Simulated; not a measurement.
# SbPb: straining the crystal, a shear that moves c along a

How does SbPb answer a shear that moves c along a between -1 and +1 %? At each strain the cell is held and the atoms relax, within the symmetry that is left.

Program: an electronic-structure code. Level of theory: DFT r2SCAN, scalar-relativistic, plane waves, PAW. These are calculated values, not measurements.

1 further run of the same task is left out (it didn't finish).

## 1. Starting point

Symmetry: Cmmm, No. 65, orthorhombic system. Conventional cell: a = 4.152 Å, b = 5.361 Å, c = 5.453 Å, α = 90.00°, β = 90.00°, γ = 90.00°. Sb (site symmetry mmm) is surrounded by 4 Sb at 3.39 Å and 8 Pb at 3.43 to 3.82 Å. Around Pb (site symmetry mmm) lie 4 Pb at 3.39 Å and 8 Sb at 3.43 to 3.82 Å.

Coordinates:

```
Sb Pb
1.0
     2.07582   -2.68033    0.00000
     2.07582    2.68033    0.00000
     0.00000    0.00000    5.45348
Sb Pb
1 1
Direct
  0.50000 0.50000 0.50000
  0.00000 0.00000 0.00000
```

Source of the structure: the Materials Project (structure only).

## 2. Quick check of gap, pressure and forces

The input, input.yaml:

```yaml
crystal:
  lattice:
    - [2.075821, -2.680329, 0.0]
    - [2.075821, 2.680329, 0.0]
    - [0.0, 0.0, 5.453475]
  atoms:
    - { symbol: Sb, position: [0.5, 0.5, 0.5] }
    - { symbol: Pb, position: [0.0, 0.0, 0.0] }
basis:
  ecutwfc: 500
kpoints:
  mp_grid: { grid: [6, 6, 4] }
hamiltonian:
  xc: r2scan
scf:
  occupations: { method: gaussian, width: 0.1 }
output:
  forces: true
  stress: true
  eigenvalues: true
```

The run is started by

```console
> dft run input.yaml --threads 1 --pin off --max-ram 1331MiB --backend cpu --events-out ev --progress --plain --runs-dir out
```

The log of the run, cut to the lines that bear on the results:

```text
[...]
SCF converged after 7 iterations
Free energy (F): -18419.553960 eV
[...]
E sigma→0 (E₀):  -18419.549929 eV
Entropy (-TS):   -0.008062 eV (-4.031 meV/atom)
Fermi energy:    10.279232 eV
[...]
--- Forces (eV/Å), atoms counted from 1 ---
  atom   1  Sb    -0.00000000     0.00000000     0.00000000
  atom   2  Pb     0.00000000     0.00000000     0.00000000
[...]
--- Stress (GPa, compression-positive) ---
       -2.545602       0.000000       0.000000
        0.000000      -0.397096       0.000000
        0.000000       0.000000      -1.072949
  P = ⅓ Tr σ = -1.3385 GPa (-13.385 kbar)
--- Band table (eV; the first three rows and the last of 39) ---
  k-point 0: bands = ["-19.5755", "-19.5312", "-19.4877", "-19.4717", "-19.4625", "-7.7206", "-7.6076", "-7.4319", "-7.3907", "-7.3852", "-2.0927", "1.9039", "5.7049", "12.0997", "13.6594", "16.7018", "16.8449", "17.0649", "17.1843"]
[...]
```

It took 8.4 s on 1 thread of an Arm CPU, shared host; peak memory 0.45 GiB.

Read-out: pressure -1.3 GPa, largest force 0.00 eV/Å, gap on this mesh none (metal). By this gap the next run takes a mesh of 12×12×8.

## 3. Full relaxation

Changes to input.yaml since step 2:

```diff
@@ -11,3 +11,3 @@
 kpoints:
-  mp_grid: { grid: [6, 6, 4] }
+  mp_grid: { grid: [12, 12, 8] }
 hamiltonian:
@@ -20 +20,6 @@
   eigenvalues: true
+relax:
+  adjacent_minimum: "off"
+  f_tol: 0.005
+  max_steps: 80
+  cell: { stress_tol: 0.05 }
```

The run is started by

```console
> dft run input.yaml --threads 1 --pin off --max-ram 1331MiB --backend cpu --events-out ev --progress --plain --runs-dir out
```

The log of the run:

```text
Warning: RAYON_NUM_THREADS=1 ignored (pool sized by the plan → 1); use --threads N
Engine: dft, aarch64-unknown-linux-gnu
Pseudopotentials: kind: paw
Pseudopotential: Sb, paw, valence charge 15, recommended cutoff 500 eV (meta_gga), Sb.paw
Pseudopotential: Pb, paw, valence charge 14, recommended cutoff 500 eV (meta_gga), Pb.paw
Functional definition: r2SCAN
  parameter k0 = 0.174
  parameter k1 = 0.065
  parameter a1 = 4.9479
  exchange = r2scan_x(k0 = k0, k1 = k1, a1 = a1)
  correlation = r2scan_c
Crystal: 2 atoms, lattice volume = 60.685 Å³
Basis set: ecut = 500 eV, 1537 PW (Γ), exchange–correlation on 100×100×160 points (64 copies of the dense FFT grid, shifted against one another)
Bands: 19, of which v1, the nominal top of the filled ones, is band 15 counted from 1 (14 counted from 0)
Symmetry: 8 space group operations
Space group: Cmmm (ITA 65), of the structure as read, at distance tolerance 3.9e-5 Å
k-points: 215 of 1152
Non-local potential: Sb, projectors of the file, l = 0: 2, l = 1: 2, l = 2: 2, l = 3: 2
Non-local potential: Pb, projectors of the file, l = 0: 2, l = 1: 2, l = 2: 2, l = 3: 2
PAW form: soft (Blöchl's): semilocal exchange-correlation on the pseudo side does not see the compensation charge
PAW frozen core: Sb, regenerated for the run's functional (the file was generated under x = pbe(κ = 0.804, μ = 0.2195149727645171), c = pbe(β = 0.06672455060314922))
PAW frozen core: Pb, regenerated for the run's functional (the file was generated under x = pbe(κ = 0.804, μ = 0.2195149727645171), c = pbe(β = 0.06672455060314922))
PAW one-centre angular grid: Sb, 590 points (default); XC on 160 Gauss nodes
PAW one-centre angular grid: Pb, 590 points (default); XC on 160 Gauss nodes
Initial density: superposition of atomic densities (neutral atoms: chi_scale 0, normalization atom), corrected by the library's trained network
Initial wavefunctions: pseudopotential atomic-orbital guess
Functional: x = r2scan, c = r2scan; τ floored in thin density (d = 2e-4 eV/Å³)
SCF iter   1: F=—  HF=-18419.661707 eV  |F-HF|=—  |Δ(HF+E_count)|=         —  Δρ=6.09e-3  dr2=2.22e-2  dr2_τ=3.95e-4  ethr=1.77e-3  ⟨swp⟩=6.0  Hψ=21048  notcnv=0
preconditioner: auto → Kerker (q_TF=auto, 2.412 Å⁻¹)  [metal: Δε(μ)=0.004 eV  Ē_g=15.778 eV  σ=0.100 eV  W_gap=0.02  n_scr=18 (ndim 8)  ℏωp=20.8 eV  f_vac=0.000  D(μ)=1.14/eV (n_scr^D=2)]
SCF iter   2: F=—  HF=-18419.666771 eV  |F-HF|=—  |Δ(HF+E_count)|=   5.06e-3  Δρ=3.18e-3  dr2=8.80e-3  dr2_τ=1.01e-4  ethr=7.64e-5  ⟨swp⟩=2.8  Hψ=8177  notcnv=0  defer=39
SCF iter   3: F=—  HF=-18419.666708 eV  |F-HF|=—  |Δ(HF+E_count)|=   6.34e-5  Δρ=7.24e-4  dr2=7.74e-4  dr2_τ=1.44e-5  ethr=3.03e-5  ⟨swp⟩=2.7  Hψ=6004  notcnv=0  defer=39
SCF iter   4: F=—  HF=-18419.666852 eV  |F-HF|=—  |Δ(HF+E_count)|=   1.45e-4  Δρ=2.15e-4  dr2=2.45e-5  dr2_τ=6.83e-7  ethr=2.67e-6  ⟨swp⟩=2.0  Hψ=4961  notcnv=0  defer=39
SCF iter   5: F=—  HF=-18419.666872 eV  |F-HF|=—  |Δ(HF+E_count)|=   2.00e-5  Δρ=5.65e-5  dr2=3.23e-6  dr2_τ=2.39e-8  ethr=8.43e-8  ⟨swp⟩=2.1  Hψ=7100  notcnv=0  defer=39
SCF iter   6: F=—  HF=-18419.666876 eV  |F-HF|=—  |Δ(HF+E_count)|=   3.49e-6  Δρ=2.14e-5  dr2=3.59e-7  dr2_τ=3.90e-9  ethr=1.12e-8  ⟨swp⟩=2.0  Hψ=5324  notcnv=0  defer=39
SCF iter   7: F=-18419.666876 eV  HF=-18419.666876 eV  |F-HF|=1.40e-8  |Δ(HF+E_count)|=   2.08e-7  Δρ=6.53e-6  dr2=2.76e-8  dr2_τ=6.87e-10  ethr=3.45e-10  ⟨swp⟩=8.3  Hψ=22609  notcnv=0
SCF 1 converged in 7 iterations: F = -18419.666876 eV  dr2 = 2.76e-8
relax step   1: F+E_penalty+E_count = -18419.66687597 eV  Δ(F+E_penalty+E_count) = +0.000e0 eV  max|allowed force component| = 6.323e-30 eV/Å  Δτ_max = 0.0000 Å  P = -1.410 GPa  Ω = 60.685 Å³  (7 SCF iters, dr2 threshold 1.00e-7 eV, accepted)
Crystal: 2 atoms, lattice volume = 58.616 Å³
Basis set: ecut = 500 eV, 1489 PW (Γ), exchange–correlation on 100×100×160 points (64 copies of the dense FFT grid, shifted against one another)
Initial density: handed on by an earlier stage of this run
Initial wavefunctions: those handed on with the density
iter 1 solved again at ethr=1.64e-6 eV; its pass at ethr=3.10e-3 eV (dr2=4.77e-4 eV) is discarded
SCF iter   1: F=—  HF=-18419.643287 eV  |F-HF|=—  |Δ(HF+E_count)|=         —  Δρ=7.45e-4  dr2=4.68e-4  dr2_τ=9.84e-3  ethr=1.64e-6  ⟨swp⟩=2.5  Hψ=27613  notcnv=0
preconditioner: auto → Kerker (q_TF=auto, 2.426 Å⁻¹)  [metal: Δε(μ)=0.023 eV  Ē_g=15.893 eV  σ=0.100 eV  W_gap=0.13  n_scr=18 (ndim 8)  ℏωp=21.1 eV  f_vac=0.000  D(μ)=1.20/eV (n_scr^D=2)]
SCF iter   2: F=—  HF=-18419.675097 eV  |F-HF|=—  |Δ(HF+E_count)|=   3.18e-2  Δρ=4.04e-4  dr2=2.96e-4  dr2_τ=1.32e-5  ethr=1.61e-6  ⟨swp⟩=2.4  Hψ=8027  notcnv=0
SCF iter   3: F=—  HF=-18419.675109 eV  |F-HF|=—  |Δ(HF+E_count)|=   1.17e-5  Δρ=3.09e-4  dr2=1.59e-4  dr2_τ=7.81e-7  ethr=1.02e-6  ⟨swp⟩=1.0  Hψ=4085  notcnv=0
SCF iter   4: F=—  HF=-18419.675113 eV  |F-HF|=—  |Δ(HF+E_count)|=   4.26e-6  Δρ=1.30e-4  dr2=1.92e-5  dr2_τ=1.93e-7  ethr=5.47e-7  ⟨swp⟩=1.7  Hψ=4299  notcnv=0
SCF iter   5: F=—  HF=-18419.675122 eV  |F-HF|=—  |Δ(HF+E_count)|=   8.65e-6  Δρ=7.97e-5  dr2=1.24e-5  dr2_τ=9.13e-8  ethr=6.61e-8  ⟨swp⟩=2.0  Hψ=5074  notcnv=0
SCF iter   6: F=—  HF=-18419.675121 eV  |F-HF|=—  |Δ(HF+E_count)|=   2.98e-7  Δρ=5.54e-5  dr2=6.23e-6  dr2_τ=1.42e-8  ethr=4.27e-8  ⟨swp⟩=1.0  Hψ=4085  notcnv=0
SCF iter   7: F=—  HF=-18419.675121 eV  |F-HF|=—  |Δ(HF+E_count)|=   5.66e-7  Δρ=3.11e-5  dr2=1.98e-6  dr2_τ=6.29e-9  ethr=2.15e-8  ⟨swp⟩=1.0  Hψ=4085  notcnv=0
SCF iter   8: F=—  HF=-18419.675121 eV  |F-HF|=—  |Δ(HF+E_count)|=   1.71e-7  Δρ=1.76e-5  dr2=6.34e-7  dr2_τ=3.32e-9  ethr=6.84e-9  ⟨swp⟩=1.0  Hψ=4087  notcnv=0
SCF iter   9: F=-18419.675121 eV  HF=-18419.675121 eV  |F-HF|=5.88e-8  |Δ(HF+E_count)|=   4.94e-8  Δρ=7.10e-6  dr2=1.00e-7  dr2_τ=5.92e-10  ethr=6.90e-10  ⟨swp⟩=4.0  Hψ=15830  notcnv=0
SCF 2 converged in 9 iterations: F = -18419.675121 eV  dr2 = 1.00e-7
relax step   2: F+E_penalty+E_count = -18419.67512056 eV  Δ(F+E_penalty+E_count) = -8.245e-3 eV  max|allowed force component| = 6.299e-30 eV/Å  Δτ_max = 0.0000 Å  P = +0.205 GPa  Ω = 58.616 Å³  energy of the carried Pulay correction = +7.053e-5 eV  (9 SCF iters, dr2 threshold 2.00e-7 eV, accepted)
Crystal: 2 atoms, lattice volume = 58.847 Å³
iter 1 solved again at ethr=9.80e-8 eV; its pass at ethr=3.10e-3 eV (dr2=2.84e-5 eV) is discarded
SCF iter   1: F=—  HF=-18419.674835 eV  |F-HF|=—  |Δ(HF+E_count)|=         —  Δρ=1.21e-4  dr2=1.78e-5  dr2_τ=1.77e-4  ethr=9.80e-8  ⟨swp⟩=3.0  Hψ=26020  notcnv=0
preconditioner: auto → Kerker (q_TF=auto, 2.425 Å⁻¹)  [metal: Δε(μ)=0.021 eV  Ē_g=15.861 eV  σ=0.100 eV  W_gap=0.12  n_scr=18 (ndim 8)  ℏωp=21.1 eV  f_vac=0.000  D(μ)=1.19/eV (n_scr^D=2)]
SCF iter   2: F=—  HF=-18419.675401 eV  |F-HF|=—  |Δ(HF+E_count)|=   5.67e-4  Δρ=6.04e-5  dr2=4.57e-6  dr2_τ=2.10e-7  ethr=6.14e-8  ⟨swp⟩=2.0  Hψ=7159  notcnv=0
SCF iter   3: F=—  HF=-18419.675402 eV  |F-HF|=—  |Δ(HF+E_count)|=   6.99e-7  Δρ=4.37e-5  dr2=2.12e-6  dr2_τ=7.58e-9  ethr=1.58e-8  ⟨swp⟩=1.0  Hψ=4085  notcnv=0
SCF iter   4: F=-18419.675402 eV  HF=-18419.675403 eV  |F-HF|=2.24e-8  |Δ(HF+E_count)|=   3.78e-7  Δρ=7.37e-6  dr2=8.47e-8  dr2_τ=1.55e-9  ethr=6.90e-10  ⟨swp⟩=5.1  Hψ=20531  notcnv=0
SCF 3 converged in 4 iterations: F = -18419.675402 eV  dr2 = 8.47e-8
relax step   3: F+E_penalty+E_count = -18419.67540249 eV  Δ(F+E_penalty+E_count) = -2.819e-4 eV  max|allowed force component| = 1.090e-29 eV/Å  Δτ_max = 0.0000 Å  P = -0.004 GPa  Ω = 58.847 Å³  energy of the carried Pulay correction = +6.263e-5 eV  (4 SCF iters, dr2 threshold 2.00e-7 eV, accepted)
Crystal: 2 atoms, lattice volume = 58.867 Å³
iter 1 solved again at ethr=3.17e-8 eV; its pass at ethr=3.10e-3 eV (dr2=9.18e-6 eV) is discarded
SCF iter   1: F=—  HF=-18419.675343 eV  |F-HF|=—  |Δ(HF+E_count)|=         —  Δρ=1.12e-4  dr2=1.29e-5  dr2_τ=6.41e-5  ethr=3.17e-8  ⟨swp⟩=3.0  Hψ=26069  notcnv=0
preconditioner: auto → Kerker (q_TF=auto, 2.425 Å⁻¹)  [metal: Δε(μ)=0.051 eV  Ē_g=15.859 eV  σ=0.100 eV  W_gap=0.28  n_scr=18 (ndim 8)  ℏωp=21.1 eV  f_vac=0.000  D(μ)=1.21/eV (n_scr^D=2)]
SCF iter   2: F=—  HF=-18419.675495 eV  |F-HF|=—  |Δ(HF+E_count)|=   1.52e-4  Δρ=4.78e-5  dr2=1.93e-6  dr2_τ=5.12e-8  ethr=3.17e-8  ⟨swp⟩=2.3  Hψ=7555  notcnv=0
SCF iter   3: F=—  HF=-18419.675496 eV  |F-HF|=—  |Δ(HF+E_count)|=   8.39e-7  Δρ=2.83e-5  dr2=8.45e-7  dr2_τ=8.81e-9  ethr=6.67e-9  ⟨swp⟩=2.0  Hψ=4744  notcnv=0
SCF iter   4: F=-18419.675496 eV  HF=-18419.675496 eV  |F-HF|=2.11e-8  |Δ(HF+E_count)|=   2.47e-7  Δρ=7.24e-6  dr2=2.77e-8  dr2_τ=4.80e-10  ethr=9.72e-11  ⟨swp⟩=5.1  Hψ=22238  notcnv=0
SCF 4 converged in 4 iterations: F = -18419.675496 eV  dr2 = 2.77e-8
relax step   4: F+E_penalty+E_count = -18419.67549623 eV  Δ(F+E_penalty+E_count) = -9.375e-5 eV  max|allowed force component| = 2.524e-29 eV/Å  Δτ_max = 0.0000 Å  P = -0.037 GPa  Ω = 58.867 Å³  energy of the carried Pulay correction = +6.204e-5 eV  (4 SCF iters, dr2 threshold 2.82e-8 eV, accepted)
Crystal: 2 atoms, lattice volume = 58.824 Å³
iter 1 solved again at ethr=3.22e-8 eV; its pass at ethr=3.10e-3 eV (dr2=9.33e-6 eV) is discarded
SCF iter   1: F=—  HF=-18419.675358 eV  |F-HF|=—  |Δ(HF+E_count)|=         —  Δρ=1.26e-4  dr2=1.40e-5  dr2_τ=7.89e-5  ethr=3.22e-8  ⟨swp⟩=3.0  Hψ=26125  notcnv=0
preconditioner: auto → Kerker (q_TF=auto, 2.425 Å⁻¹)  [metal: Δε(μ)=0.051 eV  Ē_g=15.861 eV  σ=0.100 eV  W_gap=0.28  n_scr=18 (ndim 8)  ℏωp=21.1 eV  f_vac=0.000  D(μ)=1.22/eV (n_scr^D=6)]
SCF iter   2: F=—  HF=-18419.675543 eV  |F-HF|=—  |Δ(HF+E_count)|=   1.86e-4  Δρ=5.26e-5  dr2=2.51e-6  dr2_τ=6.80e-8  ethr=3.22e-8  ⟨swp⟩=2.7  Hψ=7746  notcnv=0
SCF iter   3: F=—  HF=-18419.675544 eV  |F-HF|=—  |Δ(HF+E_count)|=   7.51e-7  Δρ=3.01e-5  dr2=9.63e-7  dr2_τ=1.12e-8  ethr=8.64e-9  ⟨swp⟩=2.0  Hψ=4441  notcnv=0
SCF iter   4: F=—  HF=-18419.675544 eV  |F-HF|=—  |Δ(HF+E_count)|=   3.21e-7  Δρ=7.93e-6  dr2=4.15e-8  dr2_τ=4.06e-10  ethr=3.32e-9  ⟨swp⟩=2.0  Hψ=5057  notcnv=0
SCF iter   5: F=-18419.675544 eV  HF=-18419.675544 eV  |F-HF|=2.42e-9  |Δ(HF+E_count)|=   2.87e-8  Δρ=3.09e-6  dr2=7.59e-9  dr2_τ=1.18e-10  ethr=4.41e-11  ⟨swp⟩=6.1  Hψ=18204  notcnv=0
SCF 5 converged in 5 iterations: F = -18419.675544 eV  dr2 = 7.59e-9
relax step   5: F+E_penalty+E_count = -18419.67554444 eV  Δ(F+E_penalty+E_count) = -4.821e-5 eV  max|allowed force component| = 2.509e-28 eV/Å  Δτ_max = 0.0000 Å  P = -0.016 GPa  Ω = 58.824 Å³  energy of the carried Pulay correction = +6.368e-5 eV  (5 SCF iters, dr2 threshold 1.28e-8 eV, accepted)
Initial wavefunctions: pseudopotential atomic-orbital guess (no wavefunctions were taken with the density)
iter 1 solved again at ethr=6.67e-8 eV; its pass at ethr=3.10e-3 eV (dr2=1.93e-5 eV) is discarded
SCF iter   1: F=—  HF=-18419.675489 eV  |F-HF|=—  |Δ(HF+E_count)|=         —  Δρ=9.86e-6  dr2=1.47e-8  dr2_τ=7.48e-8  ethr=6.67e-8  ⟨swp⟩=3.7  Hψ=33661  notcnv=0
preconditioner: auto → Kerker (q_TF=auto, 2.425 Å⁻¹)  [metal: Δε(μ)=0.051 eV  Ē_g=15.861 eV  σ=0.100 eV  W_gap=0.28  n_scr=18 (ndim 8)  ℏωp=21.1 eV  f_vac=0.000  D(μ)=1.23/eV (n_scr^D=6)]
SCF iter   2: F=—  HF=-18419.675491 eV  |F-HF|=—  |Δ(HF+E_count)|=   2.14e-6  Δρ=5.59e-6  dr2=6.41e-9  dr2_τ=1.01e-9  ethr=5.08e-11  ⟨swp⟩=2.2  Hψ=6909  notcnv=0
SCF iter   3: F=—  HF=-18419.675491 eV  |F-HF|=—  |Δ(HF+E_count)|=   1.70e-8  Δρ=1.17e-6  dr2=1.00e-9  dr2_τ=3.28e-11  ethr=2.21e-11  ⟨swp⟩=3.0  Hψ=7342  notcnv=0
SCF iter   4: F=—  HF=-18419.675491 eV  |F-HF|=—  |Δ(HF+E_count)|=  7.09e-10  Δρ=5.14e-7  dr2=2.46e-10  dr2_τ=2.89e-12  ethr=3.46e-12  ⟨swp⟩=2.0  Hψ=5072  notcnv=0
SCF iter   5: F=-18419.675491 eV  HF=-18419.675491 eV  |F-HF|=1.82e-11  |Δ(HF+E_count)|=  1.31e-10  Δρ=1.37e-7  dr2=1.11e-11  dr2_τ=6.59e-13  ethr=1.00e-12  ⟨swp⟩=6.2  Hψ=25096  notcnv=0
SCF 6 converged in 5 iterations: F = -18419.675491 eV  dr2 = 1.11e-11
relax step   6: F+E_penalty+E_count = -18419.67549118 eV  Δ(F+E_penalty+E_count) = +5.326e-5 eV  max|allowed force component| = 2.874e-28 eV/Å  Δτ_max = 0.0000 Å  P = -0.018 GPa  Ω = 58.824 Å³  stress off target by 3.88e-2 GPa  SCF on the basis re-selected at this cell (its energy is not comparable with the rows above)  (5 SCF iters)
basis re-selected at this cell: Δ(F+E_penalty+E_count) = +5.326e-5 eV, ΔP = -0.001 GPa vs the last step (what re-selecting the basis moved, of the pressure what is left beyond the Pulay correction that the steps carried, after the strain that the cell walked since its last selection, with what the two solves' SCF thresholds leave and, on support functions, any second-order correction that the steps lacked; it is no measure of the basis error at this ecutwfc). This SCF's stress stands 3.88e-2 GPa from its target on what of the cell is left free (relax.cell.stress_tol is 5.00e-2 GPa) and its largest allowed force component is 2.87e-28 eV/Å (relax.f_tol is 5.00e-3 eV/Å): within both
SCF converged after 5 iterations
Free energy (F): -18419.675491 eV
Harris-Foulkes:  -18419.675491 eV  (|F-HF|=1.82e-11)
Internal energy: -18419.669364 eV  (E = F + TS)
E sigma→0 (E₀):  -18419.672428 eV
Entropy (-TS):   -0.006127 eV (-3.064 meV/atom)
Fermi energy:    10.763234 eV
--- Per-component energies (eV) ---
  E_band       = -211.638923
  E_kinetic    = 493.604085
  E_local      = -2507.295817  (includes V_loc(G=0)·N_el)
  E_nonlocal   = 712.898823
  E_hartree    = 1083.619122
  E_xc         = -335.141605
  E_vxc        = -247.361960  (∫ρ·V_xc dr)
  E_paw        = -15034.597383  (= ΣΔE_a)
  E_vpaw       = -848.328379  (= ΣTr[D̂ρ^β])
  E_aug_tail   = 0.000018  (compensation charges beyond the density's cutoff)
  E_vtau       = 17.606126  (kinetic-family band-sum trace: ∫τ·v_τ [+ j·A + Jᵃ·Aᵃ] dr)
  E_ewald      = -2834.228146
  E_core_change = 1.471539  (= ΣΔE_core)
  E_smearing   = -0.006127  (= −TS)
  E_closure    = 0.000000  (closes the sum)
  Σ components = -18419.675491   (vs F -18419.675491, Δ=0.00e0)
--- Forces (eV/Å), atoms counted from 1 ---
  atom   1  Sb    -0.00000000     0.00000000     0.00000000
  atom   2  Pb     0.00000000     0.00000000     0.00000000
  max |Σ_I F_I| component: 5.11e-28 eV/Å
--- Stress (GPa, compression-positive) ---
       -0.004022      -0.000000       0.000000
       -0.000000      -0.010286      -0.000000
        0.000000      -0.000000      -0.038781
  P = ⅓ Tr σ = -0.0177 GPa (-0.177 kbar)
--- Band table (eV; the first three rows and the last of 215) ---
  k-point 0: bands = ["-19.0865", "-19.0428", "-19.0026", "-18.9926", "-18.9848", "-7.3031", "-7.1937", "-6.9971", "-6.9597", "-6.9510", "-1.8503", "2.3948", "6.0061", "12.6043", "14.2736", "17.4838", "17.5555", "17.6423", "17.8631"]
  k-point 1: bands = ["-19.0865", "-19.0427", "-19.0026", "-18.9926", "-18.9847", "-7.3031", "-7.1926", "-6.9977", "-6.9598", "-6.9511", "-1.7645", "1.9724", "6.5900", "12.6952", "14.3301", "16.8106", "17.2383", "17.7196", "17.7244"]
  k-point 2: bands = ["-19.0865", "-19.0426", "-19.0026", "-18.9925", "-18.9846", "-7.3031", "-7.1898", "-6.9993", "-6.9600", "-6.9511", "-1.5078", "1.1351", "7.9052", "12.9501", "14.4831", "15.2873", "16.5357", "17.3685", "17.9109"]
  k-point 214: bands = ["-19.0563", "-19.0309", "-18.9994", "-18.9769", "-18.9704", "-7.1848", "-7.1246", "-7.0854", "-6.9531", "-6.7860", "3.1838", "3.8193", "6.9824", "7.9991", "9.5175", "10.9096", "11.2433", "12.2091", "18.5321"]
--- Relaxed structure (5 steps of the walk, 5 accepted, 1 SCFs on fresh bases) ---
  F+E_penalty+E_count = -18419.67549118 eV   max|allowed force component| = 2.874e-28 eV/Å   (the final SCF, on the basis selected at the relaxed cell)
  cell:  # Å, volume = 58.8242 Å³
    - [2.044381076351715, -2.672429383258119, 0.0]
    - [2.044381076351715, 2.672429383258119, 0.0]
    - [0.0, 0.0, 5.3834123269324]
  atoms:
    - { symbol: Sb, position: [0.5, 0.5, 0.5000000000000001] }
    - { symbol: Pb, position: [0.0, 0.0, 0.0] }
```

It took 3.2 min on 1 thread of an Arm CPU, shared host; peak memory 0.64 GiB.

Relaxation path:

| step | energy from step 1 (eV/cell) | largest force component (eV/Å) | pressure (GPa) | volume (Å³) |
| --- | --- | --- | --- | --- |
| 1 | 0.0000 | 0.0000 | -1.41 | 60.68 |
| 2 | -0.0082 | 0.0000 | 0.20 | 58.62 |
| 3 | -0.0085 | 0.0000 | 0.00 | 58.85 |
| 4 | -0.0086 | 0.0000 | -0.04 | 58.87 |
| 5 | -0.0087 | 0.0000 | -0.02 | 58.82 |
| 6 | -0.0086 | 0.0000 | -0.02 | 58.82 |

Step 1 is the start. Step 6 repeats the geometry before it on a plane-wave basis chosen anew for that cell, so its energy need not be comparable with the rows above.

Lengths and angles in the start's conventional setting:

|  | before | after | change |
| --- | --- | --- | --- |
| a (Å) | 4.152 | 4.089 | -1.5 % |
| b (Å) | 5.361 | 5.345 | -0.3 % |
| c (Å) | 5.453 | 5.383 | -1.3 % |
| volume (Å³/atom) | 30.34 | 29.41 | -3.1 % |
| shortest distance (Å) | 3.390 | 3.365 | -0.8 % |
| space group (0.01 Å) | Cmmm | Cmmm | same |

Forces and stress were held to the start's 8 operations: a distortion of lower symmetry was not tested.

(Continued in part 2 of 2.)
